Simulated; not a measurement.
**ZrIr3: a sweep of the sphere radii**

How much do the results for ZrIr3 depend on the sphere radii?

Computed with an electronic-structure code (DFT, PBE, all-electron LAPW, scalar-relativistic, unless a step's input says otherwise).

## 1. Starting point

It takes space group Pm-3m (No. 221, cubic). The conventional cell has a = 3.940 Å, b = 3.940 Å, c = 3.940 Å, α = 90.00°, β = 90.00°, γ = 90.00°. Zr (site symmetry m-3m) has 12 Ir at 2.79 Å as nearest neighbours. Around Ir (site symmetry 4/mmm) lie 4 Zr at 2.79 Å and 8 Ir at 2.79 Å.

Coordinates:

```cif
data_structure
_symmetry_space_group_name_H-M 'Pm-3m'
_symmetry_Int_Tables_number 221
_cell_length_a 3.9400
_cell_length_b 3.9400
_cell_length_c 3.9400
_cell_angle_alpha 90.000
_cell_angle_beta 90.000
_cell_angle_gamma 90.000
_cell_volume 61.16
loop_
_atom_site_label
_atom_site_type_symbol
_atom_site_symmetry_multiplicity
_atom_site_Wyckoff_symbol
_atom_site_fract_x
_atom_site_fract_y
_atom_site_fract_z
_atom_site_occupancy
Zr1 Zr 1 a 0.00000 0.00000 0.00000 1
Ir1 Ir 3 c 0.00000 0.50000 0.50000 1
```

The file gives the conventional cell by its symmetry; the runs use the cell typed in the input.

The geometry is a database entry used as it stands. It may stem from high pressure or temperature, or be incomplete, so it serves as a test cell.

Atoms are numbered in the order of the input: Zr1, Ir2, Ir3, Ir4.

## 2. With all sphere radii typed as 0.836 Å

input.yaml reads:

```yaml
crystal:
  lattice:
    - [3.94, 0.0, 0.0]
    - [0.0, 3.94, 0.0]
    - [0.0, 0.0, 3.94]
  atoms:
    - { symbol: Zr, position: [0.0, 0.0, 0.0] }
    - { symbol: Ir, position: [0.0, 0.5, 0.5] }
    - { symbol: Ir, position: [0.5, 0.0, 0.5] }
    - { symbol: Ir, position: [0.5, 0.5, 0.0] }
kpoints:
  mp_grid: { grid: [9, 9, 9] }
scf:
  occupations: { method: fermi_dirac, width: 0.03 }
hamiltonian:
  xc: pbe
  pseudopotentials:
    kind: all_electron
    lapw: { basis_error: 0.001, muffin_tin_radii: { Zr: 0.836, Ir: 0.836 } }
output:
  forces: true
  stress: true
  eigenvalues: true
```

Run with:

```sh
$ dft run input.yaml --threads 1 --pin off --max-ram 4096MiB --backend cpu --events-out ev --progress --plain --runs-dir out
```

Output, cut to the lines that bear on the results:

```text
LAPW: plane waves up to 16.040 Å⁻¹, error target 1.0e-3 eV per atom; small_component_spin mean_spin; Zr in spheres of 0.836 Å, 30 of its electrons in bands, Dirac shells []; Ir in spheres of 0.836 Å, 49 of its electrons in bands, Dirac shells []
[...]
Pseudopotentials: kind: all_electron
Pseudopotential: Zr, LAPW, valence charge 30, Koelling and Harmon's equation, gaussian nucleus
Pseudopotential: Ir, LAPW, valence charge 49, Koelling and Harmon's equation, gaussian nucleus
Functional definition: PBE
[...]
Crystal: 4 atoms, lattice volume = 61.163 Å³
Basis set: ecut = 980.2746996812708 eV, 4337 PW (Γ), exchange–correlation at level 2
Bands: 107, of which v1, the nominal top of the filled ones, is band 89 counted from 1 (88 counted from 0)
Symmetry: 48 space group operations
Space group: Pm-3m (ITA 221), of the structure as read, at distance tolerance 3.9e-5 Å
k-points: 35 of 729
[...]
SCF iter   1: F=—  HF=-1553008.368915 eV  |F-HF|=—  |Δ(HF+E_count)|=         —  Δρ=5.21e-2  dr2=1.26e0  ethr=7.12e-4  ⟨swp⟩=2.0  Hψ=23600  notcnv=0
[...]
the basis was enlarged: its passes take 905.6 KiB over the memory plan, 1 of 1 planned eigensolver slots
[...]
SCF iter  10: F=-1553007.965762 eV  HF=-1553007.965762 eV  |F-HF|=1.77e-8  |Δ(HF+E_count)|=   3.73e-9  Δρ=4.18e-6  dr2=7.07e-9  ethr=6.72e-11  ⟨swp⟩=2.0  Hψ=10166  notcnv=0
[...]
SCF converged after 10 iterations
Free energy (F): -1553007.965762 eV
[...]
E sigma→0 (E₀):  -1553007.961815 eV
Entropy (-TS):   -0.007895 eV (-1.974 meV/atom)
Fermi energy:    27.588771 eV
[...]
--- Forces (eV/Å), atoms counted from 1 ---
  atom   1  Zr     0.00000000     0.00000000     0.00000000
  atom   2  Ir     0.00000000     0.00000000     0.00000000
  atom   3  Ir     0.00000000    -0.00000000     0.00000000
  atom   4  Ir     0.00000000     0.00000000     0.00000000
[...]
--- Stress (GPa, compression-positive) ---
        7.920618       0.000000       0.000000
        0.000000       7.920618       0.000000
        0.000000       0.000000       7.920618
  P = ⅓ Tr σ = 7.9206 GPa (79.206 kbar)
--- Band table (eV; the first three rows and the last of 35) ---
[...]
```

It took 7.2 min on 1 thread of Intel Xeon at 2.70GHz, shared host; peak memory 1.6 GiB.

This run gives: pressure 7.92 GPa; no gap.

## 3. With all sphere radii typed as 1.003 Å

input.yaml: that of step 2 with these lines changed.

```diff
@@ -18,3 +18,3 @@
     kind: all_electron
-    lapw: { basis_error: 0.001, muffin_tin_radii: { Zr: 0.836, Ir: 0.836 } }
+    lapw: { basis_error: 0.001, muffin_tin_radii: { Zr: 1.003, Ir: 1.003 } }
 output:
```

Run with:

```sh
$ dft run input.yaml --threads 1 --pin off --max-ram 4096MiB --backend cpu --events-out ev --progress --plain --runs-dir out
```

Output, cut to the lines that bear on the results:

```text
LAPW: plane waves up to 12.696 Å⁻¹, error target 1.0e-3 eV per atom; small_component_spin mean_spin; Zr in spheres of 1.003 Å, 30 of its electrons in bands, Dirac shells []; Ir in spheres of 1.003 Å, 49 of its electrons in bands, Dirac shells []
[...]
[... 4 set-up lines as earlier in the session ...]
[...]
Crystal: 4 atoms, lattice volume = 61.163 Å³
Basis set: ecut = 614.1426333435064 eV, 2103 PW (Γ), exchange–correlation at level 2
Bands: 107, of which v1, the nominal top of the filled ones, is band 89 counted from 1 (88 counted from 0)
[... 2 set-up lines as earlier in the session ...]
k-points: 35 of 729
[...]
the basis was enlarged: its passes take 708.7 KiB over the memory plan, 1 of 1 planned eigensolver slots
[...]
SCF iter  10: F=-1553007.965930 eV  HF=-1553007.965930 eV  |F-HF|=2.72e-8  |Δ(HF+E_count)|=   4.84e-8  Δρ=7.12e-6  dr2=4.16e-8  ethr=2.79e-10  ⟨swp⟩=2.2  Hψ=10701  notcnv=0
[...]
SCF converged after 10 iterations
Free energy (F): -1553007.965930 eV
[...]
E sigma→0 (E₀):  -1553007.961983 eV
Entropy (-TS):   -0.007894 eV (-1.974 meV/atom)
Fermi energy:    27.588794 eV
[...]
--- Forces (eV/Å), atoms counted from 1 ---
  atom   1  Zr    -0.00000000     0.00000000     0.00000000
  atom   2  Ir     0.00000000     0.00000000    -0.00000000
  atom   3  Ir    -0.00000000    -0.00000000     0.00000000
  atom   4  Ir     0.00000000    -0.00000000     0.00000000
[...]
--- Stress (GPa, compression-positive) ---
        7.920216       0.000000       0.000000
        0.000000       7.920216       0.000000
        0.000000       0.000000       7.920216
  P = ⅓ Tr σ = 7.9202 GPa (79.202 kbar)
--- Band table (eV; the first three rows and the last of 35) ---
[...]
```

It took 3.3 min on 1 thread of Intel Xeon at 2.70GHz, shared host; peak memory 1 GiB.

In short: pressure 7.92 GPa; no gap.

## 4. With all sphere radii typed as 1.17 Å

input.yaml: that of step 3 with these lines changed.

```diff
@@ -18,3 +18,3 @@
     kind: all_electron
-    lapw: { basis_error: 0.001, muffin_tin_radii: { Zr: 1.003, Ir: 1.003 } }
+    lapw: { basis_error: 0.001, muffin_tin_radii: { Zr: 1.17, Ir: 1.17 } }
 output:
```

Run with:

```sh
$ dft run input.yaml --threads 1 --pin off --max-ram 4096MiB --backend cpu --events-out ev --progress --plain --runs-dir out
```

Output, cut to the lines that bear on the results:

```text
LAPW: plane waves up to 10.384 Å⁻¹, error target 1.0e-3 eV per atom; small_component_spin mean_spin; Zr in spheres of 1.170 Å, 30 of its electrons in bands, Dirac shells []; Ir in spheres of 1.170 Å, 47 of its electrons in bands, Dirac shells []
[...]
[... 2 set-up lines as earlier in the session ...]
Pseudopotential: Ir, LAPW, valence charge 47, Koelling and Harmon's equation, gaussian nucleus
[... 1 set-up line as earlier in the session ...]
[...]
Crystal: 4 atoms, lattice volume = 61.163 Å³
Basis set: ecut = 410.8316834060893 eV, 1189 PW (Γ), exchange–correlation at level 2
Bands: 103, of which v1, the nominal top of the filled ones, is band 86 counted from 1 (85 counted from 0)
[... 2 set-up lines as earlier in the session ...]
k-points: 35 of 729
[...]
the basis was enlarged: its passes take 1.2 MiB over the memory plan, 1 of 1 planned eigensolver slots
[...]
SCF iter  10: F=-1553007.966128 eV  HF=-1553007.966128 eV  |F-HF|=2.07e-8  |Δ(HF+E_count)|=   5.26e-8  Δρ=1.16e-5  dr2=7.81e-8  ethr=3.10e-10  ⟨swp⟩=2.0  Hψ=10481  notcnv=0
[...]
SCF converged after 10 iterations
Free energy (F): -1553007.966128 eV
[...]
E sigma→0 (E₀):  -1553007.962181 eV
Entropy (-TS):   -0.007895 eV (-1.974 meV/atom)
Fermi energy:    27.588814 eV
[...]
--- Forces (eV/Å), atoms counted from 1 ---
  atom   1  Zr    -0.00000000     0.00000000    -0.00000000
  atom   2  Ir     0.00000000     0.00000000    -0.00000000
  atom   3  Ir    -0.00000000    -0.00000000    -0.00000000
  atom   4  Ir     0.00000000    -0.00000000     0.00000000
[...]
--- Stress (GPa, compression-positive) ---
        7.919342       0.000000       0.000000
        0.000000       7.919342       0.000000
        0.000000       0.000000       7.919342
  P = ⅓ Tr σ = 7.9193 GPa (79.193 kbar)
--- Band table (eV; the first three rows and the last of 35) ---
[...]
```

It took 2 min on 1 thread of Intel Xeon at 2.70GHz, shared host; peak memory 0.77 GiB.

This run gives: pressure 7.92 GPa; no gap.

## 5. All runs together

| sphere radius (Å) | energy from the first row (meV/atom) | pressure (GPa) | SCF cycles, all passes | time |
| --- | --- | --- | --- | --- |
| all sphere radii typed as 0.836 Å | 0.00 | 7.92 | 10 | 7.2 min |
| all sphere radii typed as 1.003 Å | -0.04 | 7.92 | 10 | 3.3 min |
| all sphere radii typed as 1.17 Å | -0.09 | 7.92 | 10 | 2 min |

Energies are those extrapolated to zero smearing.

## 6. Outcome

| quantity | value |
| --- | --- |
| largest change of energy from «all sphere radii typed as 0.836 Å» (zero smearing) | -0.1 meV/atom (all sphere radii typed as 1.17 Å) |
| pressure, in all runs (LAPW) | 7.92 GPa |

What this shows: Across the runs the energy spans 0.1 meV/atom. A complete basis would give the same answer for any radius, so the spread shows part of the basis error. The pressure spans under 0.01 GPa (LAPW). Spin-orbit coupling is left out, though the cell holds Ir; in elements this heavy it can shift bands and gaps by tenths of an eV.
